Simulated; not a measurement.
# C₂H₂BF: one molecule under many settings

Aim: run C₂H₂BF under a spread of inputs, and see what each costs and gives.

Computed with an electronic-structure code, Gaussian basis. Level: the settings change from run to run.

**1. The relaxed structure**

An earlier PBE0-D4 in a triple-zeta def2 set relaxation fixed the geometry.

SMILES `FC1=CB1`, 6 atoms, charge 0, spin multiplicity 1.

Atoms are counted from 1 here; the program's logs count them from 0.

Bond lengths: F1–C2 1.311 Å, C2–C3 1.334 Å, C2–B4 1.457 Å, C3–B4 1.489 Å, C3–H5 1.081 Å, B4–H6 1.181 Å. Angles: F1–C2–C3 138.8°, F1–C2–B4 156.9°, C3–C2–B4 64.3°, C2–C3–B4 61.9°, C2–C3–H5 143.1°, B4–C3–H5 155.0°, C2–B4–C3 53.8°, C2–B4–H6 155.7°, C3–B4–H6 150.5°.

**2. r2SCANh/def2-TZVPD**

Set apart from the defaults: charge -1, multiplicity 2, finite nuclei.

in.yaml

```yaml
crystal:
  periodic: [false, false, false]
  atoms:
    - {symbol: F, position_ang: [-0.466749, -1.909638, 0.597739]}
    - {symbol: C, position_ang: [-0.243094, -0.671099, 0.232050]}
    - {symbol: C, position_ang: [0.748344, 0.061567, -0.278068]}
    - {symbol: B, position_ang: [-0.547483, 0.736440, 0.007430]}
    - {symbol: H, position_ang: [1.773224, 0.012451, -0.617036]}
    - {symbol: H, position_ang: [-1.222141, 1.706081, 0.011685]}
basis:
  gaussian: {orbitals: def2-TZVPD, nuclear_model: gaussian}
total_charge: -1
magnetization: {spin_polarized: true, initial_magnetization: 1}
hamiltonian: {xc: {name: r2SCANh}}
```

Started as:

```sh
dft run in.yaml --threads 2 --pin off --events-out ev --progress --plain --max-ram 4352MiB
```

The program printed:

```text
Functional definition: r2SCANh
  name "r2SCANh"
  cite "Bursch, Neugebauer, Ehlert & Grimme, J. Chem. Phys. 156, 134105 (2022) doi:10.1063/5.0086040"
  cite "Furness, Kaplan, Ning, Perdew & Sun, J. Phys. Chem. Lett. 11, 8208 (2020) doi:10.1021/acs.jpclett.0c02405"
  cite "Furness, Kaplan, Ning, Perdew & Sun, J. Phys. Chem. Lett. 11, 9248 (2020) doi:10.1021/acs.jpclett.0c03077"
  parent r2scan
  parameter a = 0.1
  parameter k0 = 0.174
  parameter k1 = 0.065
  parameter a1 = 4.9479
  exchange = (1 - a)*r2scan_x(k0 = k0, k1 = k1, a1 = a1) + a*exact_x
  correlation = r2scan_c
812 factors; their error is unknown
mean field evaluation 1: about -5483.8851 eV, gradient 5.1e1 eV
mean field evaluation 2: about -5440.2357 eV, gradient 1.1e2 eV
mean field evaluation 4: about -5494.3882 eV, gradient 1.3e1 eV
mean field evaluation 8: about -5495.1429 eV, gradient 1.0e-1 eV
mean field evaluation 16: about -5495.1374 eV, gradient 4.3e-2 eV
mean field evaluation 32: about -5495.6068 eV, gradient 2.5e-5 eV
mean field evaluation 64: about -5495.1574 eV, gradient 5.9e-2 eV
a density is far from that of the atoms, so the factors are made again for it
1142 factors; integrals over basis functions are off by at most 1.0e-3 eV
mean field -5495.60681915 eV, -201.9598255477 hartree, gradient 7.9e-6 eV, S^2 0.750221; 0 other end points of the search recorded, 0 dependent functions left out
reference -5495.60683997 eV, -201.9598263129 hartree; 15, 14 occupied and 154, 155 virtual orbitals, 1142 factors
Total energy: -5495.60683997 eV, -201.9598263129 hartree
```

Wall time 16 s (2 threads of AMD EPYC 9R45, shared host); peak memory 0.61 GiB.

⟨S²⟩ 0.750.

**3. wB97X/def2-TZVP**

This run has atoms shaken by 0.03 Å, a point charge of 1.00 e beside it, high accuracy.

in.yaml

```yaml
crystal:
  periodic: [false, false, false]
  atoms:
    - {symbol: F, position_ang: [-0.530534, -1.923382, 0.594435]}
    - {symbol: C, position_ang: [-0.202571, -0.676561, 0.235425]}
    - {symbol: C, position_ang: [0.760513, 0.118816, -0.279112]}
    - {symbol: B, position_ang: [-0.589392, 0.751969, 0.045127]}
    - {symbol: H, position_ang: [1.793868, -0.045170, -0.638487]}
    - {symbol: H, position_ang: [-1.306502, 1.690349, 0.025937]}
basis:
  gaussian: {orbitals: def2-TZVP, point_charges: [{charge: 1.00, position_ang: [5.264, -0.201, 0.168]}]}
hamiltonian: {xc: {name: wB97X}}
accuracy: high
output: {forces: true}
```

The command is unchanged.

The program printed, shortened:

```text
Functional definition: wB97X
  name "wB97X"
  cite "Chai & Head-Gordon, J. Chem. Phys. 128, 084106 (2008) doi:10.1063/1.2834918"
  cite "Becke, J. Chem. Phys. 107, 8554 (1997) doi:10.1063/1.475007"
[...]
  # The coefficients of nought are those of the uniform gas.
[...]
      + exact_x_lr(omega)
[...]
      + integral(e_c_pw_opposite_spin*poly(b97_u_opposite, 1, cos1, cos2, cos3, cos4))
2289 factors; integrals over basis functions are off by at most 3.7e-9 eV
333 factors; integrals over basis functions are off by at most 2.1e-9 eV
[...]
mean field -5498.14387856 eV, -202.0530607611 hartree, gradient 4.1e-8 eV, S^2 0.000000; 0 other end points of the search recorded, 0 dependent functions left out
[...]
reference -5498.14387562 eV, -202.0530606533 hartree; 14, 14 occupied and 122, 122 virtual orbitals, 2289 factors
Total energy: -5498.14387562 eV, -202.0530606533 hartree
Atom 0 at    -0.530534    -1.923382     0.594435 Å, force     0.908275     1.074059    -0.477861 eV/Å
Atom 1 at    -0.202571    -0.676561     0.235425 Å, force    -1.031893     0.817928     0.106973 eV/Å
Atom 2 at     0.760513     0.118816    -0.279112 Å, force    -0.276128    -1.236893     0.404696 eV/Å
Atom 3 at    -0.589392     0.751969     0.045127 Å, force     1.028463    -1.090332    -0.236364 eV/Å
Atom 4 at     1.793868    -0.045170    -0.638487 Å, force    -0.721250     0.465547     0.112183 eV/Å
Atom 5 at    -1.306502     1.690349     0.025937 Å, force     0.078565    -0.032309     0.071615 eV/Å
Dipole moment:    -0.042818     0.122353    -0.060347 e Å
```

Run time: 7 s. Hardware: 2 threads of AMD EPYC 9R45, shared host; peak memory 0.61 GiB.

Largest force 1.517 eV/Å, dipole 0.69 D.

**4. r2SCANh/def2-SVP**

This run has charge +1, multiplicity 2, atoms shaken by 0.15 Å, D3(BJ) dispersion.

in.yaml

```yaml
crystal:
  periodic: [false, false, false]
  atoms:
    - {symbol: F, position_ang: [-0.504465, -1.996914, 0.730297]}
    - {symbol: C, position_ang: [-0.291394, -0.646629, 0.308812]}
    - {symbol: C, position_ang: [0.719960, -0.130625, -0.231534]}
    - {symbol: B, position_ang: [-0.878914, 0.780809, 0.295610]}
    - {symbol: H, position_ang: [2.053787, -0.238959, -0.533131]}
    - {symbol: H, position_ang: [-1.130078, 1.707647, -0.250462]}
basis:
  gaussian: {orbitals: def2-SVP}
total_charge: 1
magnetization: {spin_polarized: true, initial_magnetization: 1}
hamiltonian: {xc: {name: r2SCANh}, dispersion: d3bj}
output: {forces: true}
```

The command is unchanged.

The program printed, shortened:

```text
Warning: the engine holds no damping parameters fitted to this dispersion correction and functional, so the run takes those fitted to r2scanh beside the three-body term, which d3bj leaves out (hamiltonian.dispersion, under Limitations)
Functional definition: r2SCANh
  name "r2SCANh"
  cite "Bursch, Neugebauer, Ehlert & Grimme, J. Chem. Phys. 156, 134105 (2022) doi:10.1063/5.0086040"
  cite "Furness, Kaplan, Ning, Perdew & Sun, J. Phys. Chem. Lett. 11, 8208 (2020) doi:10.1021/acs.jpclett.0c02405"
  cite "Furness, Kaplan, Ning, Perdew & Sun, J. Phys. Chem. Lett. 11, 9248 (2020) doi:10.1021/acs.jpclett.0c03077"
  parent r2scan
[...]
669 factors; integrals over basis functions are off by at most 9.9e-4 eV
[...]
mean field -5477.36029975 eV, -201.2892783275 hartree, gradient 5.0e-5 eV, S^2 0.763209; 0 other end points of the search recorded, 0 dependent functions left out
[...]
reference -5477.36030753 eV, -201.2892786135 hartree; 14, 13 occupied and 52, 53 virtual orbitals, 669 factors
Total energy: -5477.38314201 eV, -201.2901177653 hartree
Atom 0 at    -0.504465    -1.996914     0.730297 Å, force     0.141618     4.165170    -1.024887 eV/Å
Atom 1 at    -0.291394    -0.646629     0.308812 Å, force    -4.139174    -3.833636     3.093995 eV/Å
Atom 2 at     0.719960    -0.130625    -0.231534 Å, force     7.490186     1.105667    -2.033385 eV/Å
Atom 3 at    -0.878914     0.780809     0.295610 Å, force     1.890570    -5.008096    -0.057894 eV/Å
Atom 4 at     2.053787    -0.238959    -0.533131 Å, force    -4.609130     0.782944     0.667006 eV/Å
Atom 5 at    -1.130078     1.707647    -0.250462 Å, force    -0.774070     2.787951    -0.644835 eV/Å
Dipole moment:     0.254334     1.062332    -0.222296 e Å
```

Wall time 1.1 s (2 threads of AMD EPYC 9R45, shared host).

Largest force 7.840 eV/Å, ⟨S²⟩ 0.763.

**5. rPW86-PBE/cc-pVDZ**

in.yaml

```yaml
crystal:
  periodic: [false, false, false]
  atoms:
    - {symbol: F, position_ang: [-0.466749, -1.909638, 0.597739]}
    - {symbol: C, position_ang: [-0.243094, -0.671099, 0.232050]}
    - {symbol: C, position_ang: [0.748344, 0.061567, -0.278068]}
    - {symbol: B, position_ang: [-0.547483, 0.736440, 0.007430]}
    - {symbol: H, position_ang: [1.773224, 0.012451, -0.617036]}
    - {symbol: H, position_ang: [-1.222141, 1.706081, 0.011685]}
basis:
  gaussian: {orbitals: cc-pVDZ}
hamiltonian: {xc: {name: rPW86-PBE}}
```

Same command.

The program printed:

```text
Functional definition: rPW86-PBE
  name "rPW86-PBE"
  cite "Murray, Lee & Langreth, J. Chem. Theory Comput. 5, 2754 (2009) doi:10.1021/ct900365q"
  cite "Perdew, Burke & Ernzerhof, Phys. Rev. Lett. 77, 3865 (1996) doi:10.1103/PhysRevLett.77.3865"
  parent pbe
  exchange = rpw86_x
  correlation = pbe_c
766 factors; their error is unknown
mean field evaluation 1: about -5502.7143 eV, gradient 4.6e1 eV
mean field evaluation 2: about -5496.3851 eV, gradient 6.6e1 eV
mean field evaluation 4: about -5508.5307 eV, gradient 4.4e0 eV
mean field evaluation 8: about -5508.5741 eV, gradient 1.2e-1 eV
mean field evaluation 16: about -5508.5334 eV, gradient 7.1e-5 eV
mean field -5508.53341701 eV, -202.4348692572 hartree, gradient 7.1e-5 eV, S^2 0.000000; 0 other end points of the search recorded, 0 dependent functions left out
reference -5508.53349137 eV, -202.4348719898 hartree; 14, 14 occupied and 52, 52 virtual orbitals, 766 factors
Total energy: -5508.53349137 eV, -202.4348719898 hartree
```

Run time: 0.6 s. Hardware: 2 threads of AMD EPYC 9R45, shared host.

**6. wB97X/ANO-RCC-VTZP**

Options: a point charge of 1.00 e beside it.

in.yaml, as its differences from that of step 5:

```diff
@@ -10,3 +10,3 @@
 basis:
-  gaussian: {orbitals: cc-pVDZ}
-hamiltonian: {xc: {name: rPW86-PBE}}
+  gaussian: {orbitals: ANO-RCC-VTZP, point_charges: [{charge: 1.00, position_ang: [4.419, -0.198, 0.974]}]}
+hamiltonian: {xc: {name: wB97X}}
```

Launched as before.

The program printed, shortened:

```text
Functional definition: wB97X
  name "wB97X"
  cite "Chai & Head-Gordon, J. Chem. Phys. 128, 084106 (2008) doi:10.1063/1.2834918"
  cite "Becke, J. Chem. Phys. 107, 8554 (1997) doi:10.1063/1.475007"
[...]
  # The coefficients of nought are those of the uniform gas.
[...]
      + exact_x_lr(omega)
[...]
      + integral(e_c_pw_opposite_spin*poly(b97_u_opposite, 1, cos1, cos2, cos3, cos4))
1013 factors; their error is unknown
244 factors; integrals over basis functions are off by at most 1.5e-5 eV
[...]
mean field -5501.95058326 eV, -202.1929545788 hartree, gradient 2.5e-5 eV, S^2 0.000000; 0 other end points of the search recorded, 0 dependent functions left out
reference -5501.95053728 eV, -202.1929528890 hartree; 14, 14 occupied and 134, 134 virtual orbitals, 1013 factors
Total energy: -5501.95053728 eV, -202.1929528890 hartree
Relativity: scalar
```

It took 2.9 s on 2 threads of AMD EPYC 9R45, shared host.

**7. CCSD/def2-mTZVP**

Set apart from the defaults: multiplicity 3, correlated electrons set to all, the search for lower states set to light.

in.yaml, as its differences from that of step 6:

```diff
@@ -10,3 +10,6 @@
 basis:
-  gaussian: {orbitals: ANO-RCC-VTZP, point_charges: [{charge: 1.00, position_ang: [4.419, -0.198, 0.974]}]}
-hamiltonian: {xc: {name: wB97X}}
+  gaussian: {orbitals: def2-mTZVP}
+magnetization: {spin_polarized: true, initial_magnetization: 2}
+hamiltonian: {xc: {name: HF}}
+correlation: {method: ccsd, electrons: all}
+scf: {lower_state_search: light}
```

Launched as before.

The program printed, shortened:

```text
Functional definition: HF
  name "HF"
  cite "Fock, Z. Phys. 61, 126 (1930) doi:10.1007/BF01340294"
  parent pbe
[...]
742 factors; integrals over basis functions are off by at most 9.5e-4 eV
[...]
mean field -5464.68095960 eV, -200.8233211715 hartree, gradient 4.0e-6 eV, S^2 2.023504; 16 other end points of the search recorded, 0 dependent functions left out
determinant -5464.68095960 eV, -200.8233211715 hartree, with singles and doubles -5480.35609484 eV, -201.3993717666 hartree
determinant -5463.85339175 eV, -200.7929086141 hartree, with singles and doubles -5480.17113518 eV, -201.3925746243 hartree
determinant -5463.74911001 eV, -200.7890763308 hartree, with singles and doubles -5480.17852236 eV, -201.3928460983 hartree
determinant -5463.37503085 eV, -200.7753291753 hartree, with singles and doubles -5479.64774409 eV, -201.3733403568 hartree
[...]
determinant -5463.14305153 eV, -200.7668040923 hartree, with singles and doubles -5479.04725873 eV, -201.3512729266 hartree
determinant -5461.72845495 eV, -200.7148186269 hartree, with singles and doubles -5477.72295568 eV, -201.3026056872 hartree
determinant -5461.54522436 eV, -200.7080850271 hartree, with singles and doubles -5478.23281834 eV, -201.3213427945 hartree
determinant -5464.68095960 eV, -200.8233211715 hartree, with singles and doubles -5480.36828891 eV, -201.3998198903 hartree
determinant -5463.85339175 eV, -200.7929086141 hartree, with singles and doubles -5480.21054760 eV, -201.3940230043 hartree
determinant -5463.74911001 eV, -200.7890763308 hartree, with singles and doubles -5480.22033029 eV, -201.3943825116 hartree
reference -5464.68095960 eV, -200.8233211715 hartree; 15, 13 occupied and 67, 69 virtual orbitals, 742 factors
second order -14.73907387 eV of doubles, -0.00000000 eV of singles
cycle   1  -15.68732398 eV  change    5.3e-6 eV  update   1.8e-6
Total energy: -5480.36828358 eV, -201.3998196946 hartree
```

Run time: 39 s. Hardware: 2 threads of AMD EPYC 9R45, shared host; peak memory 0.74 GiB.

⟨S²⟩ 2.024, T1 0.025.

**8. SPW92/cc-pVTZ**

This run has density fitting with def2-universal-jkfit.

in.yaml, as its differences from that of step 7:

```diff
@@ -10,6 +10,4 @@
 basis:
-  gaussian: {orbitals: def2-mTZVP}
-magnetization: {spin_polarized: true, initial_magnetization: 2}
-hamiltonian: {xc: {name: HF}}
-correlation: {method: ccsd, electrons: all}
-scf: {lower_state_search: light}
+  gaussian: {orbitals: cc-pVTZ, fitting: {mean_field: def2-universal-jkfit}}
+hamiltonian: {xc: {name: SPW92}}
+output: {forces: true}
```

The command is unchanged.

The program printed, shortened:

```text
Functional definition: SPW92
  name "SPW92"
  cite "Dirac, Proc. Camb. Phil. Soc. 26, 376 (1930) doi:10.1017/S0305004100016108"
  cite "Slater, Phys. Rev. 81, 385 (1951) doi:10.1103/PhysRev.81.385"
  cite "Perdew & Wang, Phys. Rev. B 45, 13244 (1992) doi:10.1103/PhysRevB.45.13244"
[...]
338 factors; integrals over basis functions are off by at most 9.2e-1 eV
[...]
mean field -5455.20640938 eV, -200.4751378730 hartree, gradient 1.7e-5 eV, S^2 0.000000; 0 other end points of the search recorded, 0 dependent functions left out
[...]
reference -5455.20643793 eV, -200.4751389223 hartree; 14, 14 occupied and 134, 134 virtual orbitals, 338 factors
Total energy: -5455.20643793 eV, -200.4751389223 hartree
Atom 0 at    -0.466749    -1.909638     0.597739 Å, force     0.013537     0.105345    -0.029170 eV/Å
Atom 1 at    -0.243094    -0.671099     0.232050 Å, force    -0.074258    -0.148342     0.059892 eV/Å
Atom 2 at     0.748344     0.061567    -0.278068 Å, force    -0.272714     0.040127     0.083984 eV/Å
Atom 3 at    -0.547483     0.736440     0.007430 Å, force     0.108380    -0.196569     0.008866 eV/Å
Atom 4 at     1.773224     0.012451    -0.617036 Å, force     0.325201     0.013155    -0.114312 eV/Å
Atom 5 at    -1.222141     1.706081     0.011685 Å, force    -0.100146     0.186284    -0.009261 eV/Å
Dipole moment:     0.193030     0.055775    -0.079027 e Å
```

It took 0.35 s on 2 threads of AMD EPYC 9R45, shared host.

Largest force 0.345 eV/Å, dipole 1.04 D.

**9. B3LYP5/cc-pVDZ**

Options: multiplicity 3, restricted open-shell orbitals, the search for lower states set to off.

in.yaml, as its differences from that of step 8:

```diff
@@ -10,4 +10,6 @@
 basis:
-  gaussian: {orbitals: cc-pVTZ, fitting: {mean_field: def2-universal-jkfit}}
-hamiltonian: {xc: {name: SPW92}}
+  gaussian: {orbitals: cc-pVDZ}
+magnetization: {spin_polarized: false, initial_magnetization: 2}
+hamiltonian: {xc: {name: B3LYP5}}
+scf: {lower_state_search: off}
 output: {forces: true}
```

Launched as before.

The program printed, shortened:

```text
Functional definition: B3LYP5
  name "B3LYP5"
  cite "Stephens, Devlin, Chabalowski & Frisch, J. Phys. Chem. 98, 11623 (1994) doi:10.1021/j100096a001"
  cite "Becke, Phys. Rev. A 38, 3098 (1988) doi:10.1103/PhysRevA.38.3098"
  cite "Lee, Yang & Parr, Phys. Rev. B 37, 785 (1988) doi:10.1103/PhysRevB.37.785"
  cite "Vosko, Wilk & Nusair, Can. J. Phys. 58, 1200 (1980) doi:10.1139/p80-159"
[...]
610 factors; integrals over basis functions are off by at most 1.1e-3 eV
[...]
mean field -5488.98146517 eV, -201.7163482796 hartree, gradient 2.9e-6 eV, S^2 2.000000; 0 other end points of the search recorded, 0 dependent functions left out
[...]
reference -5488.98164450 eV, -201.7163548701 hartree; 15, 13 occupied and 51, 53 virtual orbitals, 610 factors
Total energy: -5488.98164450 eV, -201.7163548701 hartree
Atom 0 at    -0.466749    -1.909638     0.597739 Å, force    -0.950336    -0.239303    -0.079137 eV/Å
Atom 1 at    -0.243094    -0.671099     0.232050 Å, force    -1.441470    -3.587824     2.425892 eV/Å
Atom 2 at     0.748344     0.061567    -0.278068 Å, force     5.293349     0.359423    -3.293440 eV/Å
Atom 3 at    -0.547483     0.736440     0.007430 Å, force    -2.762910     3.237920     0.548781 eV/Å
Atom 4 at     1.773224     0.012451    -0.617036 Å, force     0.297045     0.378728     0.407559 eV/Å
Atom 5 at    -1.222141     1.706081     0.011685 Å, force    -0.435679    -0.148945    -0.009655 eV/Å
Dipole moment:     0.030122    -0.010648    -0.041533 e Å
Checks for a lower state left out: stability, starts, cluster_reference, orbital_swaps, neighbouring_geometries, increment
```

Wall time 0.95 s (2 threads of AMD EPYC 9R45, shared host).

Largest force 6.245 eV/Å, dipole 0.25 D.

**10. PBEsol/pcseg-2**

Set apart from the defaults: atoms shaken by 0.03 Å, a point charge of 2.00 e beside it, the search for lower states set to off.

in.yaml

```yaml
crystal:
  periodic: [false, false, false]
  atoms:
    - {symbol: F, position_ang: [-0.517639, -1.867085, 0.526671]}
    - {symbol: C, position_ang: [-0.273523, -0.688193, 0.244561]}
    - {symbol: C, position_ang: [0.735038, 0.078159, -0.275351]}
    - {symbol: B, position_ang: [-0.617109, 0.749360, 0.006408]}
    - {symbol: H, position_ang: [1.778047, -0.030229, -0.609320]}
    - {symbol: H, position_ang: [-1.213196, 1.682199, -0.002407]}
basis:
  gaussian: {orbitals: pcseg-2, point_charges: [{charge: 2.00, position_ang: [5.685, 0.870, 0.191]}]}
hamiltonian: {xc: {name: PBEsol}}
scf: {lower_state_search: off}
output: {forces: true}
```

The command is unchanged.

The program printed, shortened:

```text
Functional definition: PBEsol
  name "PBEsol"
  cite "Perdew et al., Phys. Rev. Lett. 100, 136406 (2008) doi:10.1103/PhysRevLett.100.136406"
  cite "Perdew, Burke & Ernzerhof, Phys. Rev. Lett. 77, 3865 (1996) doi:10.1103/PhysRevLett.77.3865"
  parent pbesol
[...]
757 factors; their error is unknown
[...]
mean field -5472.61322076 eV, -201.1148263923 hartree, gradient 2.9e-6 eV, S^2 0.000000; 0 other end points of the search recorded, 0 dependent functions left out
[...]
reference -5472.61326232 eV, -201.1148279197 hartree; 14, 14 occupied and 134, 134 virtual orbitals, 757 factors
Total energy: -5472.61326232 eV, -201.1148279197 hartree
Atom 0 at    -0.517639    -1.867085     0.526671 Å, force    -0.679166    -3.515144     0.999500 eV/Å
Atom 1 at    -0.273523    -0.688193     0.244561 Å, force     1.029332     4.373379    -1.573598 eV/Å
Atom 2 at     0.735038     0.078159    -0.275351 Å, force    -1.277135    -0.175018     0.738817 eV/Å
Atom 3 at    -0.617109     0.749360     0.006408 Å, force     2.489884    -2.740136    -0.044954 eV/Å
Atom 4 at     1.778047    -0.030229    -0.609320 Å, force    -0.023113     0.041961    -0.099737 eV/Å
Atom 5 at    -1.213196     1.682199    -0.002407 Å, force    -1.434707     2.014126    -0.009637 eV/Å
Dipole moment:    -0.283859    -0.073575     0.017925 e Å
Checks for a lower state left out: stability, starts, cluster_reference, orbital_swaps, neighbouring_geometries, increment
```

Run time: 0.55 s. Hardware: 2 threads of AMD EPYC 9R45, shared host.

Largest force 4.760 eV/Å, dipole 1.41 D.

**11. The runs in one table**

```csv
level,charge,multiplicity,geometry,functions,energy (eV),time
r2SCANh/def2-TZVPD,-1,2,relaxed,169,-5495.607,16 s
wB97X/def2-TZVP,0,1,"shaken, point charge",136,-5498.144,7 s
r2SCANh/def2-SVP,1,2,shaken,66,-5477.383,1.1 s
rPW86-PBE/cc-pVDZ,0,1,relaxed,66,-5508.533,0.6 s
wB97X/ANO-RCC-VTZP,0,1,"relaxed, point charge",148,-5501.951,2.9 s
CCSD/def2-mTZVP,0,3,relaxed,82,-5480.368,39 s
SPW92/cc-pVTZ,0,1,relaxed,148,-5455.206,0.35 s
B3LYP5/cc-pVDZ,0,3,relaxed,66,-5488.982,0.95 s
PBEsol/pcseg-2,0,1,"shaken, point charge",148,-5472.613,0.55 s
```

**12. Summary of results**

```
                                         quantity                  value
                                             runs                      9
                                         quickest  SPW92/cc-pVTZ, 0.35 s
                                          slowest  CCSD/def2-mTZVP, 39 s
spread of total energies, same state and geometry                53.3 eV
```

CCSD/def2-mTZVP took 111 times as long as SPW92/cc-pVTZ. The jobs differ in tasks and options as well as level. The totals spread over 53 eV; they can't be compared across methods or bases. At the PBE0-D4/def2-TZVP geometry and in the same state, runs without warnings or point charges leave forces up to 0.34 eV/Å (SPW92/cc-pVTZ).
